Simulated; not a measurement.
# Be2Ag: candidate structures, part 3 of 4

Aim: relax 2 candidate structures of Be2Ag by the same steps and rank them by energy.

DFT PBE, scalar-relativistic, plane waves, PAW.

**8. Rough relaxation on the coarse mesh (candidate B)**

File input.yaml:

```yaml
crystal:
  lattice:
    - [3.6034101247, 0.0, 0.0]
    - [0.0, 3.6034101247, 0.0]
    - [0.0, 0.0, 2.3737691834]
  atoms:
    - { symbol: Be, position: [0.0, 0.5, 0.5] }
    - { symbol: Be, position: [0.5, 0.0, 0.5] }
    - { symbol: Ag, position: [0.0, 0.0, 0.0] }
basis:
  ecutwfc: 420
kpoints:
  mp_grid: { grid: [6, 6, 8] }
hamiltonian:
  xc: pbe
scf:
  occupations: { method: gaussian, width: 0.1 }
  lower_state_search: "off"
output:
  forces: true
  stress: true
  eigenvalues: true
relax:
  adjacent_minimum: "off"
  f_tol: 0.04
  max_steps: 70
  cell: { stress_tol: 0.4 }
```

The run is started by

```console
$ dft run input.yaml --threads 1 --pin off --max-ram 2560MiB --backend cpu --events-out ev --progress --plain --runs-dir out
```

The log of the run:

```text
Warning: RAYON_NUM_THREADS=1 ignored (pool sized by the plan → 1); use --threads N
Engine: dft, aarch64-unknown-linux-gnu
Pseudopotentials: kind: paw
Pseudopotential: Be, paw, valence charge 2, recommended cutoff 420 eV (normal), Be.paw
Pseudopotential: Ag, paw, valence charge 19, recommended cutoff 420 eV (normal), Ag.paw
Functional definition: PBE
  parameter kappa = 0.804
  parameter beta = 0.06672455060314922
  exchange = pbe_x(kappa = kappa, mu = beta*pi^2/3)
  correlation = pbe_c(beta = beta)
Crystal: 3 atoms, lattice volume = 30.822 Å³
Basis set: ecut = 420 eV, 583 PW (Γ), exchange–correlation on 50×50×32 points (8 copies of the dense FFT grid, shifted against one another)
Bands: 16, of which v1, the nominal top of the filled ones, is band 12 counted from 1 (11 counted from 0)
Symmetry: 16 space group operations
Space group: P4/mmm (ITA 123), of the structure as read, at distance tolerance 3.1e-5 Å
k-points: 50 of 288
Non-local potential: Be, projectors of the file, l = 0: 2, l = 1: 2, l = 2: 1
Non-local potential: Ag, projectors of the file, l = 0: 3, l = 1: 2, l = 2: 2, l = 3: 1
PAW form: soft (Blöchl's): semilocal exchange-correlation on the pseudo side does not see the compensation charge
PAW one-centre angular grid: Be, 110 points (default); XC on 64 Gauss nodes
PAW one-centre angular grid: Ag, 590 points (default); XC on 64 Gauss nodes
Initial density: superposition of atomic densities (neutral atoms: chi_scale 0, normalization atom), corrected by the library's trained network
Initial wavefunctions: pseudopotential atomic-orbital guess
Functional: x = pbe(κ = 0.804, μ = 0.2195149727645171), c = pbe(β = 0.06672455060314922)
SCF iter   1: F=—  HF=-7772.590886 eV  |F-HF|=—  |Δ(HF+E_count)|=         —  Δρ=3.62e-3  dr2=4.92e-3  ethr=1.77e-3  ⟨swp⟩=5.2  Hψ=4038  notcnv=0
preconditioner: auto → none  [insulator: Δε(μ)=0.221 eV  Ē_g=12.551 eV  σ=0.100 eV  W_gap=0.55  n_scr=8 (ndim 8)  ℏωp=25.9 eV  f_vac=0.000  D(μ)=0.41/eV (n_scr^D=0)  ε∞_Penn≈5.3]
SCF iter   2: F=—  HF=-7772.589892 eV  |F-HF|=—  |Δ(HF+E_count)|=   9.94e-4  Δρ=2.35e-3  dr2=1.34e-3  ethr=2.14e-5  ⟨swp⟩=2.2  Hψ=1484  notcnv=0
SCF iter   3: F=—  HF=-7772.589813 eV  |F-HF|=—  |Δ(HF+E_count)|=   7.91e-5  Δρ=1.30e-3  dr2=5.57e-4  ethr=5.84e-6  ⟨swp⟩=2.2  Hψ=1222  notcnv=0  defer=1
SCF iter   4: F=—  HF=-7772.589675 eV  |F-HF|=—  |Δ(HF+E_count)|=   1.37e-4  Δρ=1.67e-4  dr2=4.19e-6  ethr=2.42e-6  ⟨swp⟩=2.1  Hψ=1121  notcnv=0
SCF iter   5: F=—  HF=-7772.589696 eV  |F-HF|=—  |Δ(HF+E_count)|=   2.07e-5  Δρ=3.76e-5  dr2=3.35e-7  ethr=1.82e-8  ⟨swp⟩=2.0  Hψ=1353  notcnv=0
SCF iter   6: F=-7772.589696 eV  HF=-7772.589696 eV  |F-HF|=1.79e-9  |Δ(HF+E_count)|=   7.44e-8  Δρ=4.14e-6  dr2=3.59e-9  ethr=4.35e-10  ⟨swp⟩=5.9  Hψ=3354  notcnv=0
SCF 1 converged in 6 iterations: F = -7772.589696 eV  dr2 = 3.59e-9
relax step   1: F+E_penalty+E_count = -7772.58969601 eV  Δ(F+E_penalty+E_count) = +0.000e0 eV  max|allowed force component| = 5.358e-30 eV/Å  Δτ_max = 0.0000 Å  P = +64.843 GPa  Ω = 30.822 Å³  (6 SCF iters, dr2 threshold 1.00e-7 eV, accepted)
Crystal: 3 atoms, lattice volume = 34.477 Å³
Basis set: ecut = 420 eV, 681 PW (Γ), exchange–correlation on 50×50×32 points (8 copies of the dense FFT grid, shifted against one another)
Initial density: handed on by an earlier stage of this run
Initial wavefunctions: those handed on with the density
iter 1 solved again at ethr=1.01e-3 eV; its pass at ethr=3.10e-3 eV (dr2=2.32e-1 eV) is discarded
SCF iter   1: F=—  HF=-7773.774100 eV  |F-HF|=—  |Δ(HF+E_count)|=         —  Δρ=2.14e-2  dr2=2.34e-1  ethr=1.01e-3  ⟨swp⟩=1.0  Hψ=5010  notcnv=0
preconditioner: auto → Kerker (q_TF=auto, 2.550 Å⁻¹)  [metal: Δε(μ)=0.123 eV  Ē_g=11.830 eV  σ=0.100 eV  W_gap=0.49  n_scr=10 (ndim 8)  ℏωp=24.5 eV  f_vac=0.000  D(μ)=0.56/eV (n_scr^D=4)]
SCF iter   2: F=—  HF=-7773.717290 eV  |F-HF|=—  |Δ(HF+E_count)|=   5.68e-2  Δρ=8.76e-3  dr2=2.73e-2  ethr=1.01e-3  ⟨swp⟩=2.4  Hψ=1314  notcnv=0
SCF iter   3: F=—  HF=-7773.709994 eV  |F-HF|=—  |Δ(HF+E_count)|=   7.30e-3  Δρ=4.14e-3  dr2=5.52e-3  ethr=1.19e-4  ⟨swp⟩=1.1  Hψ=1179  notcnv=0
SCF iter   4: F=—  HF=-7773.708561 eV  |F-HF|=—  |Δ(HF+E_count)|=   1.43e-3  Δρ=6.41e-4  dr2=1.68e-4  ethr=2.40e-5  ⟨swp⟩=2.6  Hψ=1264  notcnv=0
SCF iter   5: F=—  HF=-7773.708654 eV  |F-HF|=—  |Δ(HF+E_count)|=   9.23e-5  Δρ=1.99e-4  dr2=1.87e-5  ethr=7.32e-7  ⟨swp⟩=2.3  Hψ=1209  notcnv=0
SCF iter   6: F=—  HF=-7773.708653 eV  |F-HF|=—  |Δ(HF+E_count)|=   5.11e-7  Δρ=5.72e-5  dr2=2.15e-6  ethr=8.14e-8  ⟨swp⟩=2.1  Hψ=1125  notcnv=0
SCF iter   7: F=-7773.708653 eV  HF=-7773.708653 eV  |F-HF|=2.05e-9  |Δ(HF+E_count)|=   3.59e-7  Δρ=1.03e-5  dr2=3.75e-8  ethr=1.30e-9  ⟨swp⟩=6.5  Hψ=3599  notcnv=0
SCF 2 converged in 7 iterations: F = -7773.708653 eV  dr2 = 3.75e-8
relax step   2: F+E_penalty+E_count = -7773.70865264 eV  Δ(F+E_penalty+E_count) = -1.119e0 eV  max|allowed force component| = 2.383e-31 eV/Å  Δτ_max = 0.0000 Å  P = +33.102 GPa  Ω = 34.477 Å³  energy of the carried Pulay correction = -1.685e-3 eV  (7 SCF iters, dr2 threshold 3.00e-7 eV, accepted)
Crystal: 3 atoms, lattice volume = 39.109 Å³
Basis set: ecut = 420 eV, 777 PW (Γ), exchange–correlation on 50×50×32 points (8 copies of the dense FFT grid, shifted against one another)
iter 1 solved again at ethr=1.39e-3 eV; its pass at ethr=3.10e-3 eV (dr2=3.19e-1 eV) is discarded
SCF iter   1: F=—  HF=-7774.394100 eV  |F-HF|=—  |Δ(HF+E_count)|=         —  Δρ=2.28e-2  dr2=3.22e-1  ethr=1.39e-3  ⟨swp⟩=1.0  Hψ=4979  notcnv=0
preconditioner: auto → none  [insulator: Δε(μ)=0.169 eV  Ē_g=10.887 eV  σ=0.100 eV  W_gap=0.58  n_scr=10 (ndim 8)  ℏωp=23.0 eV  f_vac=0.000  D(μ)=0.71/eV (n_scr^D=4)  ε∞_Penn≈5.5]
SCF iter   2: F=—  HF=-7774.359547 eV  |F-HF|=—  |Δ(HF+E_count)|=   3.46e-2  Δρ=2.40e-2  dr2=2.19e-1  ethr=1.39e-3  ⟨swp⟩=2.3  Hψ=1416  notcnv=0
SCF iter   3: F=—  HF=-7774.307598 eV  |F-HF|=—  |Δ(HF+E_count)|=   5.19e-2  Δρ=4.27e-3  dr2=5.30e-3  ethr=9.53e-4  ⟨swp⟩=2.6  Hψ=1733  notcnv=0  defer=17
SCF iter   4: F=—  HF=-7774.305831 eV  |F-HF|=—  |Δ(HF+E_count)|=   1.77e-3  Δρ=7.30e-4  dr2=2.45e-4  ethr=2.30e-5  ⟨swp⟩=2.4  Hψ=1191  notcnv=0  defer=17
SCF iter   5: F=—  HF=-7774.306009 eV  |F-HF|=—  |Δ(HF+E_count)|=   1.78e-4  Δρ=8.44e-5  dr2=1.45e-6  ethr=1.06e-6  ⟨swp⟩=2.1  Hψ=1136  notcnv=0  defer=17
SCF iter   6: F=-7774.306009 eV  HF=-7774.306009 eV  |F-HF|=1.01e-8  |Δ(HF+E_count)|=   7.05e-7  Δρ=1.17e-5  dr2=3.79e-8  ethr=1.30e-9  ⟨swp⟩=6.3  Hψ=3601  notcnv=0
SCF 3 converged in 6 iterations: F = -7774.306009 eV  dr2 = 3.79e-8
relax step   3: F+E_penalty+E_count = -7774.30600947 eV  Δ(F+E_penalty+E_count) = -5.974e-1 eV  max|allowed force component| = 5.547e-32 eV/Å  Δτ_max = 0.0000 Å  P = +11.022 GPa  Ω = 39.109 Å³  energy of the carried Pulay correction = -3.519e-3 eV  (6 SCF iters, dr2 threshold 3.00e-7 eV, accepted)
Crystal: 3 atoms, lattice volume = 43.710 Å³
Basis set: ecut = 420 eV, 825 PW (Γ), exchange–correlation on 50×50×32 points (8 copies of the dense FFT grid, shifted against one another)
iter 1 solved again at ethr=1.06e-3 eV; its pass at ethr=3.10e-3 eV (dr2=2.45e-1 eV) is discarded
SCF iter   1: F=—  HF=-7774.484242 eV  |F-HF|=—  |Δ(HF+E_count)|=         —  Δρ=1.86e-2  dr2=2.47e-1  ethr=1.06e-3  ⟨swp⟩=1.0  Hψ=4959  notcnv=0
preconditioner: auto → Kerker (q_TF=auto, 2.451 Å⁻¹)  [metal: Δε(μ)=0.095 eV  Ē_g=10.026 eV  σ=0.100 eV  W_gap=0.42  n_scr=10 (ndim 8)  ℏωp=21.8 eV  f_vac=0.000  D(μ)=0.60/eV (n_scr^D=4)]
SCF iter   2: F=—  HF=-7774.426882 eV  |F-HF|=—  |Δ(HF+E_count)|=   5.74e-2  Δρ=7.21e-3  dr2=2.48e-2  ethr=1.06e-3  ⟨swp⟩=2.4  Hψ=1327  notcnv=0
SCF iter   3: F=—  HF=-7774.420140 eV  |F-HF|=—  |Δ(HF+E_count)|=   6.74e-3  Δρ=3.54e-3  dr2=6.10e-3  ethr=1.08e-4  ⟨swp⟩=1.0  Hψ=1192  notcnv=0
SCF iter   4: F=—  HF=-7774.418447 eV  |F-HF|=—  |Δ(HF+E_count)|=   1.69e-3  Δρ=5.95e-4  dr2=1.78e-4  ethr=2.65e-5  ⟨swp⟩=2.5  Hψ=1217  notcnv=0
SCF iter   5: F=—  HF=-7774.418837 eV  |F-HF|=—  |Δ(HF+E_count)|=   3.91e-4  Δρ=2.05e-4  dr2=2.50e-5  ethr=7.75e-7  ⟨swp⟩=2.6  Hψ=1218  notcnv=0
SCF iter   6: F=—  HF=-7774.418840 eV  |F-HF|=—  |Δ(HF+E_count)|=   2.22e-6  Δρ=6.95e-5  dr2=4.46e-6  ethr=1.09e-7  ⟨swp⟩=2.0  Hψ=1153  notcnv=0
SCF iter   7: F=-7774.418839 eV  HF=-7774.418839 eV  |F-HF|=4.55e-9  |Δ(HF+E_count)|=   4.77e-7  Δρ=1.12e-5  dr2=8.92e-8  ethr=1.30e-9  ⟨swp⟩=4.1  Hψ=3230  notcnv=0
SCF 4 converged in 7 iterations: F = -7774.418839 eV  dr2 = 8.92e-8
relax step   4: F+E_penalty+E_count = -7774.41883910 eV  Δ(F+E_penalty+E_count) = -1.128e-1 eV  max|allowed force component| = 4.930e-32 eV/Å  Δτ_max = 0.0000 Å  P = -1.701 GPa  Ω = 43.710 Å³  energy of the carried Pulay correction = -5.090e-3 eV  (7 SCF iters, dr2 threshold 3.00e-7 eV, accepted)
Crystal: 3 atoms, lattice volume = 42.962 Å³
iter 1 solved again at ethr=2.63e-5 eV; its pass at ethr=3.10e-3 eV (dr2=6.04e-3 eV) is discarded
SCF iter   1: F=—  HF=-7774.425464 eV  |F-HF|=—  |Δ(HF+E_count)|=         —  Δρ=2.82e-3  dr2=5.52e-3  ethr=2.63e-5  ⟨swp⟩=1.1  Hψ=4722  notcnv=0
preconditioner: auto → none  [insulator: Δε(μ)=0.102 eV  Ē_g=9.767 eV  σ=0.100 eV  W_gap=0.51  n_scr=10 (ndim 8)  ℏωp=21.9 eV  f_vac=0.000  D(μ)=0.66/eV (n_scr^D=4)  ε∞_Penn≈6.0]
SCF iter   2: F=—  HF=-7774.424144 eV  |F-HF|=—  |Δ(HF+E_count)|=   1.32e-3  Δρ=7.83e-4  dr2=2.10e-4  ethr=2.40e-5  ⟨swp⟩=2.5  Hψ=1152  notcnv=0
SCF iter   3: F=—  HF=-7774.424434 eV  |F-HF|=—  |Δ(HF+E_count)|=   2.91e-4  Δρ=2.35e-4  dr2=2.38e-5  ethr=9.12e-7  ⟨swp⟩=2.5  Hψ=1370  notcnv=0
iter 4 did not close the SCF: its close was put off for the readings that it lacked (scf_convergence_deferred on its scf_iter line)
SCF iter   4: F=-7774.424428 eV  HF=-7774.424428 eV  |F-HF|=3.39e-8  |Δ(HF+E_count)|=   6.56e-6  Δρ=2.71e-5  dr2=1.92e-7  ethr=1.03e-7  ⟨swp⟩=2.4  Hψ=1066  notcnv=0
iter 5 did not close the SCF: its close was put off for the readings that it lacked (scf_convergence_deferred on its scf_iter line)
SCF iter   5: F=-7774.424428 eV  HF=-7774.424428 eV  |F-HF|=3.50e-9  |Δ(HF+E_count)|=   6.26e-8  Δρ=4.19e-6  dr2=4.47e-9  ethr=8.35e-10  ⟨swp⟩=2.3  Hψ=1187  notcnv=0
SCF iter   6: F=-7774.424428 eV  HF=-7774.424428 eV  |F-HF|=2.91e-11  |Δ(HF+E_count)|=   4.74e-9  Δρ=3.05e-7  dr2=2.45e-11  ethr=1.95e-11  ⟨swp⟩=1.4  Hψ=2146  notcnv=0
SCF 5 converged in 6 iterations: F = -7774.424428 eV  dr2 = 2.45e-11
relax step   5: F+E_penalty+E_count = -7774.42442787 eV  Δ(F+E_penalty+E_count) = -5.589e-3 eV  max|allowed force component| = 3.369e-31 eV/Å  Δτ_max = 0.0000 Å  P = -0.112 GPa  Ω = 42.962 Å³  energy of the carried Pulay correction = -4.857e-3 eV  (6 SCF iters, dr2 threshold 3.00e-7 eV, accepted)
Basis set: ecut = 420 eV, 825 PW (Γ), exchange–correlation on 60×60×36 points (8 copies of the dense FFT grid, shifted against one another)
Initial wavefunctions: pseudopotential atomic-orbital guess (no wavefunctions were taken with the density)
iter 1 solved again at ethr=5.04e-7 eV; its pass at ethr=3.10e-3 eV (dr2=1.16e-4 eV) is discarded
SCF iter   1: F=—  HF=-7774.441095 eV  |F-HF|=—  |Δ(HF+E_count)|=         —  Δρ=1.23e-3  dr2=8.73e-5  ethr=5.04e-7  ⟨swp⟩=3.2  Hψ=5939  notcnv=0
preconditioner: auto → Kerker (q_TF=auto, 2.458 Å⁻¹)  [metal: Δε(μ)=0.075 eV  Ē_g=9.812 eV  σ=0.100 eV  W_gap=0.40  n_scr=10 (ndim 8)  ℏωp=21.9 eV  f_vac=0.000  D(μ)=0.67/eV (n_scr^D=4)]
SCF iter   2: F=—  HF=-7774.441642 eV  |F-HF|=—  |Δ(HF+E_count)|=   5.47e-4  Δρ=6.04e-4  dr2=2.64e-5  ethr=3.79e-7  ⟨swp⟩=2.0  Hψ=1285  notcnv=0
SCF iter   3: F=—  HF=-7774.441820 eV  |F-HF|=—  |Δ(HF+E_count)|=   1.78e-4  Δρ=2.80e-4  dr2=5.82e-6  ethr=1.15e-7  ⟨swp⟩=1.0  Hψ=800  notcnv=0
SCF iter   4: F=—  HF=-7774.441858 eV  |F-HF|=—  |Δ(HF+E_count)|=   3.78e-5  Δρ=1.63e-5  dr2=5.65e-8  ethr=2.53e-8  ⟨swp⟩=2.2  Hψ=1116  notcnv=0
SCF iter   5: F=—  HF=-7774.441856 eV  |F-HF|=—  |Δ(HF+E_count)|=   1.10e-6  Δρ=1.80e-6  dr2=1.25e-9  ethr=8.35e-12  ⟨swp⟩=3.3  Hψ=3164  notcnv=0
SCF iter   6: F=-7774.441856 eV  HF=-7774.441856 eV  |F-HF|=5.64e-11  |Δ(HF+E_count)|=  1.22e-10  Δρ=4.00e-7  dr2=1.38e-10  ethr=5.43e-12  ⟨swp⟩=2.6  Hψ=2522  notcnv=0
SCF 6 converged in 6 iterations: F = -7774.441856 eV  dr2 = 1.38e-10
relax step   6: F+E_penalty+E_count = -7774.44185642 eV  Δ(F+E_penalty+E_count) = -1.743e-2 eV  max|allowed force component| = 1.068e-31 eV/Å  Δτ_max = 0.0000 Å  P = +0.666 GPa  Ω = 42.962 Å³  stress off target by 7.19e-1 GPa  SCF on the basis re-selected at this cell (its energy is not comparable with the rows above)  (6 SCF iters)
basis re-selected at this cell: Δ(F+E_penalty+E_count) = -1.743e-2 eV, ΔP = +0.777 GPa vs the last step (what re-selecting the basis moved, of the pressure what is left beyond the Pulay correction that the steps carried, after the strain that the cell walked since its last selection, with what the two solves' SCF thresholds leave and, on support functions, any second-order correction that the steps lacked; it is no measure of the basis error at this ecutwfc). The dense FFT grid was sized anew with the basis: this SCF ran on 30×30×18 points, the steps before it on 25×25×16, so part of this shift can come from that change (see relax.cell in the input reference). This SCF's stress stands 7.19e-1 GPa from its target on what of the cell is left free (relax.cell.stress_tol is 4.00e-1 GPa) and its largest allowed force component is 1.07e-31 eV/Å (relax.f_tol is 4.00e-2 eV/Å): not within both, so this SCF does not close the relaxation
Crystal: 3 atoms, lattice volume = 43.237 Å³
iter 1 solved again at ethr=2.85e-6 eV; its pass at ethr=3.10e-3 eV (dr2=6.56e-4 eV) is discarded
SCF iter   1: F=—  HF=-7774.442671 eV  |F-HF|=—  |Δ(HF+E_count)|=         —  Δρ=1.08e-3  dr2=7.94e-4  ethr=2.85e-6  ⟨swp⟩=2.2  Hψ=4585  notcnv=0
preconditioner: auto → Kerker (q_TF=auto, 2.456 Å⁻¹)  [metal: Δε(μ)=0.065 eV  Ē_g=9.783 eV  σ=0.100 eV  W_gap=0.35  n_scr=10 (ndim 8)  ℏωp=21.9 eV  f_vac=0.000  D(μ)=0.67/eV (n_scr^D=4)]
SCF iter   2: F=—  HF=-7774.442491 eV  |F-HF|=—  |Δ(HF+E_count)|=   1.80e-4  Δρ=3.88e-4  dr2=6.21e-5  ethr=2.85e-6  ⟨swp⟩=2.5  Hψ=1231  notcnv=0
SCF iter   3: F=—  HF=-7774.442421 eV  |F-HF|=—  |Δ(HF+E_count)|=   6.98e-5  Δρ=1.99e-4  dr2=1.86e-5  ethr=2.70e-7  ⟨swp⟩=1.2  Hψ=871  notcnv=0
SCF iter   4: F=—  HF=-7774.442416 eV  |F-HF|=—  |Δ(HF+E_count)|=   4.90e-6  Δρ=3.52e-5  dr2=6.16e-7  ethr=8.10e-8  ⟨swp⟩=2.7  Hψ=1303  notcnv=0
SCF iter   5: F=-7774.442416 eV  HF=-7774.442416 eV  |F-HF|=1.56e-8  |Δ(HF+E_count)|=   4.55e-8  Δρ=1.21e-5  dr2=8.33e-8  ethr=1.30e-9  ⟨swp⟩=4.9  Hψ=3187  notcnv=0
SCF 7 converged in 5 iterations: F = -7774.442416 eV  dr2 = 8.33e-8
relax step   7: F+E_penalty+E_count = -7774.44241606 eV  Δ(F+E_penalty+E_count) = -5.596e-4 eV  max|allowed force component| = 2.013e-31 eV/Å  Δτ_max = 0.0000 Å  P = +0.098 GPa  Ω = 43.237 Å³  energy of the carried Pulay correction = -7.303e-5 eV  (5 SCF iters, dr2 threshold 3.00e-7 eV, accepted)
iter 1 solved again at ethr=2.49e-8 eV; its pass at ethr=3.10e-3 eV (dr2=5.73e-6 eV) is discarded
SCF iter   1: F=—  HF=-7774.442542 eV  |F-HF|=—  |Δ(HF+E_count)|=         —  Δρ=1.56e-5  dr2=8.21e-8  ethr=2.49e-8  ⟨swp⟩=3.3  Hψ=6200  notcnv=0
preconditioner: auto → Kerker (q_TF=auto, 2.456 Å⁻¹)  [metal: Δε(μ)=0.074 eV  Ē_g=9.765 eV  σ=0.100 eV  W_gap=0.39  n_scr=10 (ndim 8)  ℏωp=21.9 eV  f_vac=0.000  D(μ)=0.67/eV (n_scr^D=4)]
SCF iter   2: F=—  HF=-7774.442486 eV  |F-HF|=—  |Δ(HF+E_count)|=   5.64e-5  Δρ=9.02e-6  dr2=3.88e-8  ethr=3.57e-10  ⟨swp⟩=2.0  Hψ=1176  notcnv=0
SCF iter   3: F=—  HF=-7774.442486 eV  |F-HF|=—  |Δ(HF+E_count)|=   4.78e-8  Δρ=3.55e-6  dr2=8.91e-9  ethr=1.69e-10  ⟨swp⟩=1.9  Hψ=888  notcnv=0
SCF iter   4: F=-7774.442486 eV  HF=-7774.442486 eV  |F-HF|=8.49e-10  |Δ(HF+E_count)|=  7.48e-10  Δρ=1.68e-6  dr2=1.47e-9  ethr=8.35e-12  ⟨swp⟩=2.2  Hψ=2815  notcnv=0
SCF 8 converged in 4 iterations: F = -7774.442486 eV  dr2 = 1.47e-9
relax step   8: F+E_penalty+E_count = -7774.44248615 eV  Δ(F+E_penalty+E_count) = -7.009e-5 eV  max|allowed force component| = 1.049e-31 eV/Å  Δτ_max = 0.0000 Å  P = +0.096 GPa  Ω = 43.237 Å³  stress off target by 1.41e-1 GPa  SCF on the basis re-selected at this cell (its energy is not comparable with the rows above)  (4 SCF iters)
basis re-selected at this cell: Δ(F+E_penalty+E_count) = -7.009e-5 eV, ΔP = -0.002 GPa vs the last step (what re-selecting the basis moved, of the pressure what is left beyond the Pulay correction that the steps carried, after the strain that the cell walked since its last selection, with what the two solves' SCF thresholds leave and, on support functions, any second-order correction that the steps lacked; it is no measure of the basis error at this ecutwfc). This SCF's stress stands 1.41e-1 GPa from its target on what of the cell is left free (relax.cell.stress_tol is 4.00e-1 GPa) and its largest allowed force component is 1.05e-31 eV/Å (relax.f_tol is 4.00e-2 eV/Å): within both
SCF converged after 4 iterations
Free energy (F): -7774.442486 eV
Harris-Foulkes:  -7774.442486 eV  (|F-HF|=8.49e-10)
Internal energy: -7774.439152 eV  (E = F + TS)
E sigma→0 (E₀):  -7774.440819 eV
Entropy (-TS):   -0.003334 eV (-1.111 meV/atom)
Fermi energy:    9.321777 eV
--- Per-component energies (eV) ---
  E_band       = -390.483661
  E_kinetic    = 560.813201
  E_local      = -3644.793532  (includes V_loc(G=0)·N_el)
  E_nonlocal   = 84.574404
  E_hartree    = 1645.727243
  E_xc         = -222.975867
  E_vxc        = -274.836524  (∫ρ·V_xc dr)
  E_paw        = -4016.873618  (= ΣΔE_a)
  E_vpaw       = -407.698406  (= ΣTr[D̂ρ^β])
  E_aug_tail   = 0.000300  (compensation charges beyond the density's cutoff)
  E_ewald      = -2180.911282
  E_smearing   = -0.003334  (= −TS)
  E_closure    = 0.000000  (closes the sum)
  Σ components = -7774.442486   (vs F -7774.442486, Δ=0.00e0)
--- Forces (eV/Å), atoms counted from 1 ---
  atom   1  Be     0.00000000    -0.00000000     0.00000000
  atom   2  Be    -0.00000000     0.00000000     0.00000000
  atom   3  Ag     0.00000000    -0.00000000     0.00000000
  max |Σ_I F_I| component: 1.97e-31 eV/Å
--- Stress (GPa, compression-positive) ---
        0.074119      -0.000000      -0.000000
       -0.000000       0.074119       0.000000
       -0.000000       0.000000       0.141011
  P = ⅓ Tr σ = 0.0964 GPa (0.964 kbar)
--- Band table (eV; the first three rows and the last of 50) ---
  k-point 0: bands = ["-84.1175", "-47.5427", "-47.5427", "-47.4452", "0.6534", "2.2086", "2.5841", "3.7015", "4.5141", "4.5141", "8.0248", "8.0248", "12.3479", "13.7570", "15.1544", "15.1544"]
  k-point 1: bands = ["-84.1144", "-47.5392", "-47.5392", "-47.4813", "1.0505", "2.4695", "2.6477", "3.7538", "3.9864", "3.9864", "8.7669", "8.7669", "12.4093", "13.9804", "15.5189", "15.5189"]
  k-point 2: bands = ["-84.1068", "-47.5678", "-47.5308", "-47.5308", "2.0432", "2.8068", "3.0920", "3.0920", "3.2884", "3.8826", "10.3741", "10.3741", "12.5774", "12.6072", "14.7289", "16.5192"]
  k-point 49: bands = ["-84.0961", "-47.6889", "-47.5198", "-47.5198", "2.1624", "2.1624", "3.8411", "3.8887", "4.9455", "7.6806", "8.4166", "8.4166", "10.3187", "13.3261", "13.3261", "13.3539"]
--- Relaxed structure (6 steps of the walk, 6 accepted, 2 SCFs on fresh bases) ---
  F+E_penalty+E_count = -7774.44248615 eV   max|allowed force component| = 1.049e-31 eV/Å   (the final SCF, on the basis selected at the relaxed cell)
  cell:  # Å, volume = 43.2371 Å³
    - [4.054291822326959, 1.8814144720747747e-33, -6.356692707241322e-33]
    - [1.8814144720747747e-33, 4.054291822326959, -4.980214779021462e-34]
    - [-4.0417004579011125e-33, -3.2807479470959778e-34, 2.6304279610418235]
  atoms:
    - { symbol: Be, position: [7.323141118263969e-35, 0.5, 0.49999999999999994] }
    - { symbol: Be, position: [0.5, 9.46473526930464e-34, 0.49999999999999994] }
    - { symbol: Ag, position: [-1.7442289832731441e-34, -9.536764026420698e-34, -2.8565870655338938e-34] }
```

It took 15 s on 1 thread of Arm Neoverse V2, shared host; peak memory 0.32 GiB.

Relaxation path:

| step | energy from step 1 (eV/cell) | largest force component (eV/Å) | pressure (GPa) | volume (Å³) |
| --- | --- | --- | --- | --- |
| 1 | 0.0000 | 0.0000 | 64.84 | 30.82 |
| 2 | -1.1190 | 0.0000 | 33.10 | 34.48 |
| 3 | -1.7163 | 0.0000 | 11.02 | 39.11 |
| 4 | -1.8291 | 0.0000 | -1.70 | 43.71 |
| 5 | -1.8347 | 0.0000 | -0.11 | 42.96 |
| 6 | -1.8522 | 0.0000 | 0.67 | 42.96 |
| 7 | -1.8527 | 0.0000 | 0.10 | 43.24 |
| 8 | -1.8528 | 0.0000 | 0.10 | 43.24 |

Step 1 is the start. Steps 6, 8 each repeat the geometry before them on a plane-wave basis chosen anew, so the energy can jump there without any move.

|  | before | after | change |
| --- | --- | --- | --- |
| a (Å) | 3.603 | 4.054 | +12.5 % |
| b (Å) | 3.603 | 4.054 | +12.5 % |
| c (Å) | 2.374 | 2.630 | +10.8 % |
| volume (Å³/atom) | 10.27 | 14.41 | +40.3 % |
| shortest distance (Å) | 2.158 | 2.416 | +12.0 % |
| space group (0.01 Å) | P4/mmm | P4/mmm | same |

Forces and stress were held to the start's 16 operations: a distortion of lower symmetry was not tested.

[end of part 3 of 4]
